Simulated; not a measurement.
# FGeH₃OSi: a few dozen steps of dynamics

What does FGeH₃OSi do in its first 50 fs with a Langevin thermostat, with the temperature set to 1500 K?

Method: r2SCAN/def2-SVP with D3(BJ) with three-body dispersion; program: unnamed code, Gaussian basis.

### Step 1. The relaxed structure

The geometry comes from an earlier relaxation with PBE0-D4 in a triple-zeta def2 set; it is a stationary point, not always the lowest conformer.

SMILES `[F][Ge][O][SiH3]`, 7 atoms, charge 0, spin multiplicity 1.

Atoms are counted from 1 here; the program's logs count them from 0.

Bond lengths: F1–Ge2 1.764 Å, Ge2–O3 1.767 Å, O3–Si4 1.653 Å, Si4–H5 1.484 Å, Si4–H6 1.485 Å, Si4–H7 1.485 Å. Angles: F1–Ge2–O3 97.7°, Ge2–O3–Si4 137.3°, O3–Si4–H5 107.6°, O3–Si4–H6 110.5°, O3–Si4–H7 110.5°, H5–Si4–H6 109.3°, H5–Si4–H7 109.3°, H6–Si4–H7 109.5°.

### Step 2. The run

The input, in.yaml:

```yaml
crystal:
  periodic: [false, false, false]
  atoms:
    - {symbol: F, position_ang: [0.890026, -1.599508, 1.603397]}
    - {symbol: Ge, position_ang: [-0.347298, -2.244761, 0.524792]}
    - {symbol: O, position_ang: [-0.643985, -0.769820, -0.402737]}
    - {symbol: Si, position_ang: [-0.078482, 0.783745, -0.427166]}
    - {symbol: H, position_ang: [-0.796317, 1.505014, -1.507400]}
    - {symbol: H, position_ang: [-0.342184, 1.454231, 0.871234]}
    - {symbol: H, position_ang: [1.379539, 0.802998, -0.707721]}
basis:
  gaussian: {orbitals: def2-SVP}
hamiltonian: {xc: {name: r2SCAN}, dispersion: d3bjatm}
md: {timestep: 1 fs, n_steps: 50, ensemble: nvt_langevin, temperature: 1500, initial_velocities: maxwell_boltzmann, friction: 0.01, seed: 553}
```

Run with:

```console
$ dft run in.yaml --threads 4 --pin off --events-out ev --progress --plain --max-ram 10444MiB
```

The log of the run, cut to the lines that bear on the results:

```text
Functional definition: r2SCAN
  name "r2SCAN"
  cite "Furness, Kaplan, Ning, Perdew & Sun, J. Phys. Chem. Lett. 11, 8208 (2020) doi:10.1021/acs.jpclett.0c02405"
  cite "Furness, Kaplan, Ning, Perdew & Sun, J. Phys. Chem. Lett. 11, 9248 (2020) doi:10.1021/acs.jpclett.0c03077"
  parent r2scan
[...]
1012 factors; their error is unknown
[...]
mean field -69194.66920304 eV, -2542.8571913802 hartree, gradient 1.9e-5 eV, S^2 0.000000; 0 other end points of the search recorded, 0 dependent functions left out
[...]
reference -69194.66921297 eV, -2542.8571917455 hartree; 33, 33 occupied and 60, 60 virtual orbitals, 1012 factors
md step     0: t =     0.00 fs  T =  1285.7 K  F+E_penalty+E_count = -69194.70741762 eV  E_kin = 1.163340 eV  (27 SCF iters)
[...]
md step    12: t =    12.00 fs  T =   746.1 K  F+E_penalty+E_count = -69194.21759764 eV  E_kin = 0.675077 eV  (30 SCF iters, 3 dispersion substeps)
[...]
md step    24: t =    24.00 fs  T =  1098.8 K  F+E_penalty+E_count = -69194.28648353 eV  E_kin = 0.994239 eV  (29 SCF iters, 3 dispersion substeps)
[...]
md step    36: t =    36.00 fs  T =   918.5 K  F+E_penalty+E_count = -69194.18929363 eV  E_kin = 0.831109 eV  (29 SCF iters, 3 dispersion substeps)
[...]
md step    48: t =    48.00 fs  T =  1380.6 K  F+E_penalty+E_count = -69193.94803145 eV  E_kin = 1.249160 eV  (29 SCF iters, 3 dispersion substeps)
[...]
md step    49: t =    49.00 fs  T =  1373.1 K  F+E_penalty+E_count = -69193.84974152 eV  E_kin = 1.242452 eV  (30 SCF iters, 3 dispersion substeps)
[...]
md step    50: t =    50.00 fs  T =  1539.2 K  F+E_penalty+E_count = -69193.79848004 eV  E_kin = 1.392673 eV  (28 SCF iters, 3 dispersion substeps)
Total energy: -69193.79849011 eV, -2542.8251932704 hartree
Atom 0 at     0.832660    -2.048274     1.432632 Å, force     1.087146     0.590366     0.499074 eV/Å
Atom 1 at    -0.602475    -2.178008     0.491406 Å, force    -1.619719    -1.179466    -0.539886 eV/Å
Atom 2 at    -0.813560    -0.628894    -0.337835 Å, force     0.831466     1.398168     1.064955 eV/Å
Atom 3 at     0.247498     0.735452    -0.420386 Å, force    -1.636931     0.142967    -2.444183 eV/Å
Atom 4 at     0.527165     0.410348    -1.971409 Å, force     0.107875     1.233163     1.442381 eV/Å
Atom 5 at    -0.216867     2.188324     0.083527 Å, force    -0.314008    -1.478372    -0.932522 eV/Å
Atom 6 at     1.408886     0.740593     0.378552 Å, force     1.544170    -0.706826     0.910182 eV/Å
Dipole moment:    -0.079157     0.040327    -0.024133 e Å
```

Run time: 84 s. Hardware: 4 threads of Arm Neoverse V1, shared host.

### Step 3. Frames and traces

Every 4 steps, with energies from the start:

```csv
time (fs),T (K),potential (meV),Si4–H6 (Å)
0.0,1286,0.0,1.485
4.0,787,396.9,1.641
8.0,827,396.0,1.585
12.0,746,489.8,1.403
16.0,1151,156.8,1.470
20.0,1182,391.6,1.632
24.0,1099,420.9,1.593
28.0,693,662.3,1.413
32.0,620,602.3,1.471
36.0,919,518.1,1.612
40.0,1484,301.6,1.532
44.0,1295,595.3,1.397
48.0,1381,759.4,1.522
```

Positions (Å) and forces (eV/Å) at 50.0 fs:

```xyz
7

F     0.833   -2.048    1.433    1.087    0.590    0.499
Ge   -0.602   -2.178    0.491   -1.620   -1.179   -0.540
O    -0.814   -0.629   -0.338    0.831    1.398    1.065
Si    0.247    0.735   -0.420   -1.637    0.143   -2.444
H     0.527    0.410   -1.971    0.108    1.233    1.442
H    -0.217    2.188    0.084   -0.314   -1.478   -0.933
H     1.409    0.741    0.379    1.544   -0.707    0.910
```

### Step 4. What came out

| quantity | value |
| --- | --- |
| length | 50 steps of 1.0 fs |
| temperature, first and last frame | 1286, 1539 K |
| temperature, second half | mean 1071 K, from 563 to 1539 K |
| swing of the potential | 909 meV |
| range of Si4–H6 | 1.394 to 1.650 Å |

In words: From 1286 K at the start the temperature swings between 563 and 1539 K: with 7 atoms it has no steady value yet; starting near a minimum, about half of the kinetic energy flows into the potential. The first value differs from the one set because the log counts other degrees of freedom than the draw of velocities did. Si4–H6 swings most, by 0.26 Å; no bond breaks. A run of 50 fs gives no averages.
